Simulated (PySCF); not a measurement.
# From one method to the next for FrH, part 3 of 3

PySCF 2.14.0; each run moves one setting of the base script, with the edits that it forces. The steps go on from the part before.

### 4 Bp86

Edit 2 changes functional: wb97x → bp86.

File input.py:

```python
from pyscf import gto, dft
from pyscf.geomopt.geometric_solver import optimize

mol = gto.M(
    atom='Fr 0 0 0; H 0 0 2.272',
    basis='crenbl',
    ecp={'Fr': 'crenbl'},
    charge=0,
    spin=0,
    verbose=4,
)
mf = dft.RKS(mol, xc='bp86')
mf.kernel()
g = mf.nuc_grad_method()
g.grid_response = True
mol_eq = optimize(g.as_scanner(), maxsteps=30)
print('optimised geometry (angstrom)')
print(mol_eq.tostring('raw'))
print('orbital energies (hartree):', mf.mo_energy[..., max(0, mol.nelec[1]-3):mol.nelec[0]+3].round(4))
```

Launch:

```console
> OMP_NUM_THREADS=1 python input.py
```

The log of the run:

```text
[lines on the frontier levels of each cycle are left out]
[... 36 set-up lines left out, the same as in an earlier log ...]
XC functionals = bp86
    A. D. Becke.,  Phys. Rev. A 38, 3098 (1988)
    J. P. Perdew.,  Phys. Rev. B 33, 8822 (1986)
[... 12 set-up lines left out, the same as in an earlier log ...]
init E= -11.9022934407727
cycle= 1 E= -19.7439966450765  delta_E= -7.84  |g|= 0.367  |ddm|= 45.1
cycle= 2 E= -19.3538909738181  delta_E= 0.39  |g|= 0.664  |ddm|= 5.38
cycle= 3 E= -19.7993972674451  delta_E= -0.446  |g|= 0.183  |ddm|= 3.78
cycle= 4 E= -19.8165353177155  delta_E= -0.0171  |g|= 0.042  |ddm|= 1.63
cycle= 5 E= -19.8180354810889  delta_E= -0.0015  |g|= 0.00693  |ddm|= 0.349
cycle= 6 E= -19.8180588081084  delta_E= -2.33e-05  |g|= 0.00317  |ddm|= 0.184
cycle= 7 E= -19.8180671288513  delta_E= -8.32e-06  |g|= 0.000654  |ddm|= 0.0338
cycle= 8 E= -19.8180674180919  delta_E= -2.89e-07  |g|= 0.000106  |ddm|= 0.00629
cycle= 9 E= -19.8180674260142  delta_E= -7.92e-09  |g|= 1.1e-05  |ddm|= 0.00173
cycle= 10 E= -19.818067426112  delta_E= -9.78e-11  |g|= 6.58e-07  |ddm|= 8.29e-05
Extra cycle  E= -19.8180674261113  delta_E= 6.61e-13  |g|= 1.3e-06  |ddm|= 1.3e-05
converged SCF energy = -19.8180674261113
Create scanner for <class 'pyscf.grad.rks.Gradients'>
Create scanner for <class 'pyscf.dft.rks.RKS'>
input.py

Current date and time:

#|     Arguments passed to driver run_optimizer():      |#
logIni                    <dir>
maxiter                   30
----------------------------------------------------------
Custom engine selected.
Bonds will be generated from interatomic distances less than 1.20 times sum of covalent radii
6 internal coordinates being used (instead of 6 Cartesians)
Internal coordinate system (atoms numbered from 1):
Distance 1-2
Translation-X 1-2
Translation-Y 1-2
Translation-Z 1-2
Rotation-A 1-2
Rotation-B 1-2
Rotation-C 1-2
> ===== Optimization Info: ====
> Job type: Energy minimization
> Maximum number of optimization cycles: 30
> Initial / maximum trust radius (Angstrom): 0.100 / 0.300
> Convergence Criteria:
> Will converge when all 5 criteria are reached:
>  |Delta-E| < 1.00e-06
>  RMS-Grad  < 3.00e-04
>  Max-Grad  < 4.50e-04
>  RMS-Disp  < 1.20e-03
>  Max-Disp  < 1.80e-03
> === End Optimization Info ===

Geometry optimization cycle 1
Cartesian coordinates (Angstrom)
 Atom        New coordinates             dX        dY        dZ
  Fr   0.000000   0.000000   0.000000    0.000000  0.000000  0.000000
   H   0.000000   0.000000   2.272000    0.000000  0.000000  0.000000

WARN: Mole.unit (angstrom) is changed to Bohr

New geometry
   1 Fr     0.000000000000   0.000000000000   0.000000000000 AA    0.000000000000   0.000000000000   0.000000000000 Bohr
   2 H      0.000000000000   0.000000000000   2.272000000000 AA    0.000000000000   0.000000000000   4.293457755012 Bohr

******** <class 'pyscf.scf.hf.RKS_Scanner'> ********
method = RKS_Scanner
initial guess = minao
damping factor = 0
level_shift factor = 0
DIIS = <class 'pyscf.scf.diis.CDIIS'>
diis_start_cycle = 1
diis_space = 8
diis_damp = 0
SCF conv_tol = 1e-09
SCF conv_tol_grad = None
SCF max_cycles = 50
direct_scf = True
direct_scf_tol = 1e-13
XC library pyscf.dft.libxc version 7.0.0
    S. Lehtola, C. Steigemann, M. J.T. Oliveira, and M. A.L. Marques.,  SoftwareX 7, 1–5 (2018)
XC functionals = bp86
    A. D. Becke.,  Phys. Rev. A 38, 3098 (1988)
    J. P. Perdew.,  Phys. Rev. B 33, 8822 (1986)
radial grids:
    Treutler-Ahlrichs [JCP 102, 346 (1995); DOI:10.1063/1.469408] (M4) radial grids

becke partition: Becke, JCP 88, 2547 (1988); DOI:10.1063/1.454033
pruning grids: <function nwchem_prune>
grids dens level: 3
symmetrized grids: False
atomic radii adjust function: <function treutler_atomic_radii_adjust>
small_rho_cutoff = 0
Set gradient conv threshold to 3.16228e-05
tot grids = 36048
init E= -19.8180674261113
cycle= 1 E= -19.8180674261083  delta_E= 3.06e-12  |g|= 2.59e-06  |ddm|= 2.88e-05
Extra cycle  E= -19.8180674260963  delta_E= 1.2e-11  |g|= 5.12e-06  |ddm|= 5.61e-05
converged SCF energy = -19.8180674260963

******** <class 'pyscf.grad.rhf.Gradients_Scanner'> for <class 'pyscf.scf.hf.RKS_Scanner'> ********
unit = Eh/Bohr
grid_response = True
--------------- RKS_Scanner gradients ---------------
         x                y                z
0 Fr    -0.0000000000     0.0000000000     0.0251294703
1 H     0.0000000000    -0.0000000000    -0.0251294703
----------------------------------------------
cycle 1: E = -19.8180674261  dE = -19.8181  norm(grad) = 0.0355384
Step    0 : Gradient = 2.513e-02/2.513e-02 (rms/max) Energy = -19.8180674261
Hessian Eigenvalues: 3.61484e-02 5.00000e-02 5.00000e-02 ... 5.00000e-02 5.00000e-02 5.00000e-02

Geometry optimization cycle 2
Cartesian coordinates (Angstrom)
 Atom        New coordinates             dX        dY        dZ
  Fr   0.000000  -0.000000  -0.100000    0.000000 -0.000000 -0.100000
   H  -0.000000   0.000000   2.372000   -0.000000  0.000000  0.100000
New geometry
   1 Fr     0.000000000000  -0.000000000000  -0.100000000003 AA    0.000000000000  -0.000000000000  -0.188972612463 Bohr
   2 H     -0.000000000000   0.000000000000   2.372000000003 AA   -0.000000000000   0.000000000000   4.482430367474 Bohr

******** <class 'pyscf.scf.hf.RKS_Scanner'> ********
method = RKS_Scanner
initial guess = minao
damping factor = 0
level_shift factor = 0
DIIS = <class 'pyscf.scf.diis.CDIIS'>
diis_start_cycle = 1
diis_space = 8
diis_damp = 0
SCF conv_tol = 1e-09
SCF conv_tol_grad = None
SCF max_cycles = 50
direct_scf = True
direct_scf_tol = 1e-13
XC library pyscf.dft.libxc version 7.0.0
    S. Lehtola, C. Steigemann, M. J.T. Oliveira, and M. A.L. Marques.,  SoftwareX 7, 1–5 (2018)
XC functionals = bp86
    A. D. Becke.,  Phys. Rev. A 38, 3098 (1988)
    J. P. Perdew.,  Phys. Rev. B 33, 8822 (1986)
radial grids:
    Treutler-Ahlrichs [JCP 102, 346 (1995); DOI:10.1063/1.469408] (M4) radial grids

becke partition: Becke, JCP 88, 2547 (1988); DOI:10.1063/1.454033
pruning grids: <function nwchem_prune>
grids dens level: 3
symmetrized grids: False
atomic radii adjust function: <function treutler_atomic_radii_adjust>
small_rho_cutoff = 0
Set gradient conv threshold to 3.16228e-05
tot grids = 36048
init E= -19.8230238200738
cycle= 1 E= -19.8236471171327  delta_E= -0.000623  |g|= 0.014  |ddm|= 0.385
cycle= 2 E= -19.8236441821458  delta_E= 2.93e-06  |g|= 0.0138  |ddm|= 0.363
cycle= 3 E= -19.8237137244802  delta_E= -6.95e-05  |g|= 0.00586  |ddm|= 0.169
cycle= 4 E= -19.8237373439923  delta_E= -2.36e-05  |g|= 0.000656  |ddm|= 0.0429
cycle= 5 E= -19.8237377047843  delta_E= -3.61e-07  |g|= 0.000134  |ddm|= 0.0101
cycle= 6 E= -19.8237377178849  delta_E= -1.31e-08  |g|= 1.78e-05  |ddm|= 0.00172
cycle= 7 E= -19.8237377180853  delta_E= -2e-10  |g|= 8.37e-07  |ddm|= 0.000252
Extra cycle  E= -19.8237377180845  delta_E= 7.6e-13  |g|= 1.47e-06  |ddm|= 2.71e-05
converged SCF energy = -19.8237377180845

******** <class 'pyscf.grad.rhf.Gradients_Scanner'> for <class 'pyscf.scf.hf.RKS_Scanner'> ********
unit = Eh/Bohr
grid_response = True
--------------- RKS_Scanner gradients ---------------
         x                y                z
0 Fr     0.0000000000     0.0000000000     0.0064756348
1 H    -0.0000000000    -0.0000000000    -0.0064756348
----------------------------------------------
cycle 2: E = -19.8237377181  dE = -0.00567029  norm(grad) = 0.00915793
Step    1 : Displace = 1.000e-01/1.000e-01 (rms/max) Trust = 1.000e-01 (=) Grad = 6.476e-03/6.476e-03 (rms/max) E (change) = -19.8237377181 (-5.670e-03) Quality = 0.820
Hessian Eigenvalues: 4.93559e-02 5.00000e-02 5.00000e-02 ... 5.00000e-02 5.00000e-02 5.00000e-02

Geometry optimization cycle 3
Cartesian coordinates (Angstrom)
 Atom        New coordinates             dX        dY        dZ
  Fr  -0.000000  -0.000000  -0.134715   -0.000000 -0.000000 -0.034715
   H   0.000000   0.000000   2.406715    0.000000  0.000000  0.034715
New geometry
   1 Fr    -0.000000000000  -0.000000000000  -0.134714763139 AA   -0.000000000000  -0.000000000000  -0.254574007268 Bohr
   2 H      0.000000000000   0.000000000000   2.406714763139 AA    0.000000000000   0.000000000000   4.548031762280 Bohr

******** <class 'pyscf.scf.hf.RKS_Scanner'> ********
method = RKS_Scanner
initial guess = minao
damping factor = 0
level_shift factor = 0
DIIS = <class 'pyscf.scf.diis.CDIIS'>
diis_start_cycle = 1
diis_space = 8
diis_damp = 0
SCF conv_tol = 1e-09
SCF conv_tol_grad = None
SCF max_cycles = 50
direct_scf = True
direct_scf_tol = 1e-13
XC library pyscf.dft.libxc version 7.0.0
    S. Lehtola, C. Steigemann, M. J.T. Oliveira, and M. A.L. Marques.,  SoftwareX 7, 1–5 (2018)
XC functionals = bp86
    A. D. Becke.,  Phys. Rev. A 38, 3098 (1988)
    J. P. Perdew.,  Phys. Rev. B 33, 8822 (1986)
radial grids:
    Treutler-Ahlrichs [JCP 102, 346 (1995); DOI:10.1063/1.469408] (M4) radial grids

becke partition: Becke, JCP 88, 2547 (1988); DOI:10.1063/1.454033
pruning grids: <function nwchem_prune>
grids dens level: 3
symmetrized grids: False
atomic radii adjust function: <function treutler_atomic_radii_adjust>
small_rho_cutoff = 0
Set gradient conv threshold to 3.16228e-05
tot grids = 36048
init E= -19.823344791296
cycle= 1 E= -19.8242602842067  delta_E= -0.000915  |g|= 0.00599  |ddm|= 0.122
cycle= 2 E= -19.8242107172623  delta_E= 4.96e-05  |g|= 0.0105  |ddm|= 0.157
cycle= 3 E= -19.8242780778349  delta_E= -6.74e-05  |g|= 0.00141  |ddm|= 0.0971
cycle= 4 E= -19.8242795675239  delta_E= -1.49e-06  |g|= 0.000261  |ddm|= 0.0113
cycle= 5 E= -19.8242796259758  delta_E= -5.85e-08  |g|= 3.36e-05  |ddm|= 0.00383
cycle= 6 E= -19.8242796264358  delta_E= -4.6e-10  |g|= 2.89e-06  |ddm|= 0.00035
Extra cycle  E= -19.8242796264362  delta_E= -3.94e-13  |g|= 3.02e-06  |ddm|= 4.59e-05
converged SCF energy = -19.8242796264362

******** <class 'pyscf.grad.rhf.Gradients_Scanner'> for <class 'pyscf.scf.hf.RKS_Scanner'> ********
unit = Eh/Bohr
grid_response = True
--------------- RKS_Scanner gradients ---------------
         x                y                z
0 Fr     0.0000000000     0.0000000000     0.0019841260
1 H    -0.0000000000    -0.0000000000    -0.0019841260
----------------------------------------------
cycle 3: E = -19.8242796264  dE = -0.000541908  norm(grad) = 0.00280598
Step    2 : Displace = 3.471e-02/3.471e-02 (rms/max) Trust = 1.414e-01 (+) Grad = 1.984e-03/1.984e-03 (rms/max) E (change) = -19.8242796264 (-5.419e-04) Quality = 1.276
Hessian Eigenvalues: 3.42333e-02 5.00000e-02 5.00000e-02 ... 5.00000e-02 5.00000e-02 5.00000e-02

Geometry optimization cycle 4
Cartesian coordinates (Angstrom)
 Atom        New coordinates             dX        dY        dZ
  Fr  -0.000000  -0.000000  -0.150050   -0.000000 -0.000000 -0.015335
   H   0.000000   0.000000   2.422050    0.000000  0.000000  0.015335
New geometry
   1 Fr    -0.000000000000  -0.000000000000  -0.150050024527 AA   -0.000000000000  -0.000000000000  -0.283553451340 Bohr
   2 H      0.000000000000   0.000000000000   2.422050024527 AA    0.000000000000   0.000000000000   4.577011206352 Bohr

******** <class 'pyscf.scf.hf.RKS_Scanner'> ********
method = RKS_Scanner
initial guess = minao
damping factor = 0
level_shift factor = 0
DIIS = <class 'pyscf.scf.diis.CDIIS'>
diis_start_cycle = 1
diis_space = 8
diis_damp = 0
SCF conv_tol = 1e-09
SCF conv_tol_grad = None
SCF max_cycles = 50
direct_scf = True
direct_scf_tol = 1e-13
XC library pyscf.dft.libxc version 7.0.0
    S. Lehtola, C. Steigemann, M. J.T. Oliveira, and M. A.L. Marques.,  SoftwareX 7, 1–5 (2018)
XC functionals = bp86
    A. D. Becke.,  Phys. Rev. A 38, 3098 (1988)
    J. P. Perdew.,  Phys. Rev. B 33, 8822 (1986)
radial grids:
    Treutler-Ahlrichs [JCP 102, 346 (1995); DOI:10.1063/1.469408] (M4) radial grids

becke partition: Becke, JCP 88, 2547 (1988); DOI:10.1063/1.454033
pruning grids: <function nwchem_prune>
grids dens level: 3
symmetrized grids: False
atomic radii adjust function: <function treutler_atomic_radii_adjust>
small_rho_cutoff = 0
Set gradient conv threshold to 3.16228e-05
tot grids = 36048
init E= -19.8238579403394
cycle= 1 E= -19.8243368890582  delta_E= -0.000479  |g|= 0.00287  |ddm|= 0.0529
cycle= 2 E= -19.8243230515655  delta_E= 1.38e-05  |g|= 0.00537  |ddm|= 0.074
cycle= 3 E= -19.8243413277264  delta_E= -1.83e-05  |g|= 0.000544  |ddm|= 0.0482
cycle= 4 E= -19.8243415451197  delta_E= -2.17e-07  |g|= 0.000126  |ddm|= 0.00472
cycle= 5 E= -19.8243415588449  delta_E= -1.37e-08  |g|= 1.44e-05  |ddm|= 0.00178
cycle= 6 E= -19.824341558928  delta_E= -8.31e-11  |g|= 1.22e-06  |ddm|= 0.000115
Extra cycle  E= -19.8243415589285  delta_E= -4.69e-13  |g|= 8.68e-07  |ddm|= 1.24e-05
converged SCF energy = -19.8243415589285

******** <class 'pyscf.grad.rhf.Gradients_Scanner'> for <class 'pyscf.scf.hf.RKS_Scanner'> ********
unit = Eh/Bohr
grid_response = True
--------------- RKS_Scanner gradients ---------------
         x                y                z
0 Fr     0.0000000000     0.0000000000     0.0002557302
1 H    -0.0000000000    -0.0000000000    -0.0002557302
----------------------------------------------
cycle 4: E = -19.8243415589  dE = -6.19325e-05  norm(grad) = 0.000361657
Step    3 : Displace = 1.534e-02/1.534e-02 (rms/max) Trust = 2.000e-01 (+) Grad = 2.557e-04/2.557e-04 (rms/max) E (change) = -19.8243415589 (-6.193e-05) Quality = 1.077
Hessian Eigenvalues: 2.98211e-02 5.00000e-02 5.00000e-02 ... 5.00000e-02 5.00000e-02 5.00000e-02

Geometry optimization cycle 5
Cartesian coordinates (Angstrom)
 Atom        New coordinates             dX        dY        dZ
  Fr  -0.000000  -0.000000  -0.152319   -0.000000 -0.000000 -0.002269
   H   0.000000   0.000000   2.424319    0.000000  0.000000  0.002269
New geometry
   1 Fr    -0.000000000000  -0.000000000000  -0.152319001432 AA   -0.000000000000  -0.000000000000  -0.287841196274 Bohr
   2 H      0.000000000000   0.000000000000   2.424319001432 AA    0.000000000000   0.000000000000   4.581298951286 Bohr

******** <class 'pyscf.scf.hf.RKS_Scanner'> ********
method = RKS_Scanner
initial guess = minao
damping factor = 0
level_shift factor = 0
DIIS = <class 'pyscf.scf.diis.CDIIS'>
diis_start_cycle = 1
diis_space = 8
diis_damp = 0
SCF conv_tol = 1e-09
SCF conv_tol_grad = None
SCF max_cycles = 50
direct_scf = True
direct_scf_tol = 1e-13
XC library pyscf.dft.libxc version 7.0.0
    S. Lehtola, C. Steigemann, M. J.T. Oliveira, and M. A.L. Marques.,  SoftwareX 7, 1–5 (2018)
XC functionals = bp86
    A. D. Becke.,  Phys. Rev. A 38, 3098 (1988)
    J. P. Perdew.,  Phys. Rev. B 33, 8822 (1986)
radial grids:
    Treutler-Ahlrichs [JCP 102, 346 (1995); DOI:10.1063/1.469408] (M4) radial grids

becke partition: Becke, JCP 88, 2547 (1988); DOI:10.1063/1.454033
pruning grids: <function nwchem_prune>
grids dens level: 3
symmetrized grids: False
atomic radii adjust function: <function treutler_atomic_radii_adjust>
small_rho_cutoff = 0
Set gradient conv threshold to 3.16228e-05
tot grids = 36048
init E= -19.8242651860205
cycle= 1 E= -19.8243422328702  delta_E= -7.7e-05  |g|= 0.000436  |ddm|= 0.00777
cycle= 2 E= -19.8243419048874  delta_E= 3.28e-07  |g|= 0.000825  |ddm|= 0.0111
cycle= 3 E= -19.8243423376897  delta_E= -4.33e-07  |g|= 7.65e-05  |ddm|= 0.0073
cycle= 4 E= -19.8243423418844  delta_E= -4.19e-09  |g|= 1.94e-05  |ddm|= 0.00068
cycle= 5 E= -19.8243423422096  delta_E= -3.25e-10  |g|= 2.1e-06  |ddm|= 0.000268
Extra cycle  E= -19.8243423422084  delta_E= 1.23e-12  |g|= 2.37e-06  |ddm|= 2.23e-05
converged SCF energy = -19.8243423422084

******** <class 'pyscf.grad.rhf.Gradients_Scanner'> for <class 'pyscf.scf.hf.RKS_Scanner'> ********
unit = Eh/Bohr
grid_response = True
--------------- RKS_Scanner gradients ---------------
         x                y                z
0 Fr    -0.0000000000     0.0000000000     0.0000122157
1 H     0.0000000000    -0.0000000000    -0.0000122157
----------------------------------------------
cycle 5: E = -19.8243423422  dE = -7.8328e-07  norm(grad) = 1.72757e-05
Step    4 : Displace = 2.269e-03/2.269e-03 (rms/max) Trust = 2.828e-01 (+) Grad = 1.222e-05/1.222e-05 (rms/max) E (change) = -19.8243423422 (-7.833e-07) Quality = 0.714
Hessian Eigenvalues: 2.83966e-02 5.00000e-02 5.00000e-02 ... 5.00000e-02 5.00000e-02 5.00000e-02

Geometry optimization cycle 6
Cartesian coordinates (Angstrom)
 Atom        New coordinates             dX        dY        dZ
  Fr  -0.000000  -0.000000  -0.152433    0.000000 -0.000000 -0.000114
   H   0.000000   0.000000   2.424433   -0.000000  0.000000  0.000114
New geometry
   1 Fr    -0.000000000000  -0.000000000000  -0.152432823119 AA   -0.000000000000  -0.000000000000  -0.288056288088 Bohr
   2 H      0.000000000000   0.000000000000   2.424432823119 AA    0.000000000000   0.000000000000   4.581514043100 Bohr

******** <class 'pyscf.scf.hf.RKS_Scanner'> ********
method = RKS_Scanner
initial guess = minao
damping factor = 0
level_shift factor = 0
DIIS = <class 'pyscf.scf.diis.CDIIS'>
diis_start_cycle = 1
diis_space = 8
diis_damp = 0
SCF conv_tol = 1e-09
SCF conv_tol_grad = None
SCF max_cycles = 50
direct_scf = True
direct_scf_tol = 1e-13
XC library pyscf.dft.libxc version 7.0.0
    S. Lehtola, C. Steigemann, M. J.T. Oliveira, and M. A.L. Marques.,  SoftwareX 7, 1–5 (2018)
XC functionals = bp86
    A. D. Becke.,  Phys. Rev. A 38, 3098 (1988)
    J. P. Perdew.,  Phys. Rev. B 33, 8822 (1986)
radial grids:
    Treutler-Ahlrichs [JCP 102, 346 (1995); DOI:10.1063/1.469408] (M4) radial grids

becke partition: Becke, JCP 88, 2547 (1988); DOI:10.1063/1.454033
pruning grids: <function nwchem_prune>
grids dens level: 3
symmetrized grids: False
atomic radii adjust function: <function treutler_atomic_radii_adjust>
small_rho_cutoff = 0
Set gradient conv threshold to 3.16228e-05
tot grids = 36048
init E= -19.8243384124412
cycle= 1 E= -19.8243423262658  delta_E= -3.91e-06  |g|= 1.83e-05  |ddm|= 0.000372
cycle= 2 E= -19.8243423257698  delta_E= 4.96e-10  |g|= 3.28e-05  |ddm|= 0.000462
cycle= 3 E= -19.8243423264389  delta_E= -6.69e-10  |g|= 3.92e-06  |ddm|= 0.000298
Extra cycle  E= -19.8243423264047  delta_E= 3.42e-11  |g|= 7.57e-06  |ddm|= 8.84e-05
converged SCF energy = -19.8243423264047

******** <class 'pyscf.grad.rhf.Gradients_Scanner'> for <class 'pyscf.scf.hf.RKS_Scanner'> ********
unit = Eh/Bohr
grid_response = True
--------------- RKS_Scanner gradients ---------------
         x                y                z
0 Fr    -0.0000000000     0.0000000000    -0.0000001350
1 H     0.0000000000    -0.0000000000     0.0000001350
----------------------------------------------
cycle 6: E = -19.8243423264  dE = 1.58037e-08  norm(grad) = 1.90942e-07
Step    5 : Displace = 1.138e-04/1.138e-04 (rms/max) Trust = 2.828e-01 (=) Grad = 1.350e-07/1.350e-07 (rms/max) E (change) = -19.8243423264 (+1.580e-08) Quality = -6.015
Hessian Eigenvalues: 2.83966e-02 5.00000e-02 5.00000e-02 ... 5.00000e-02 5.00000e-02 5.00000e-02
Converged! =D

    #| If this code has benefited your research, please support us by citing: |#
    #| Wang, L.-P.; Song, C.C. (2016) "Geometry optimization made simple with |#
    #| translation and rotation coordinates", J. Chem, Phys. 144, 214108.     |#
    #|                                     |#
optimised geometry (angstrom)
Fr         -0.00000000       -0.00000000       -0.15243282
H           0.00000000        0.00000000        2.42443282
orbital energies (hartree): [-0.4487 -0.4431 -0.1258 -0.048  -0.0055 -0.0037]
```

Wall time 7.8 s (1 thread of Intel Xeon Platinum 8488C, shared host).


The steps of the relaxation:

| step | energy from step 1 (hartree) |
| --- | --- |
| 1 | 0.000000 |
| 2 | -0.005670 |
| 3 | -0.006212 |
| 4 | -0.006274 |
| 5 | -0.006275 |
| 6 | -0.006275 |

The bond:

| bond | before (Å) | after (Å) | change (Å) |
| --- | --- | --- | --- |
| Fr1–H2 | 2.272 | 2.577 | +0.305 |

### 5 Side by side

What follows sums up all 3 parts.

| run | E(SCF) (hartree) | from base (eV) | cycles | gap (eV) | SCF dipole (D) | after the SCF |
| --- | --- | --- | --- | --- | --- | --- |
| base | -19.764985 | 0 | 9 | 6.68 | n/a | bond 2.607 Å, -0.221 eV |
| stability test | -19.764985 | 0.0000 | 9 | 6.68 | 7.27 | stable |
| bp86 | -19.818067 | not comparable | 10 | 2.12 | n/a | bond 2.577 Å, -0.171 eV |

SCF columns refer to the geometry typed in the script.

Wall time on 1 thread of Intel Xeon Platinum 8488C, shared host, start-up included: base 8.6 s; stability test 7.2 s; bp86 7.8 s.

In words: A lower total energy from another functional means nothing by itself.
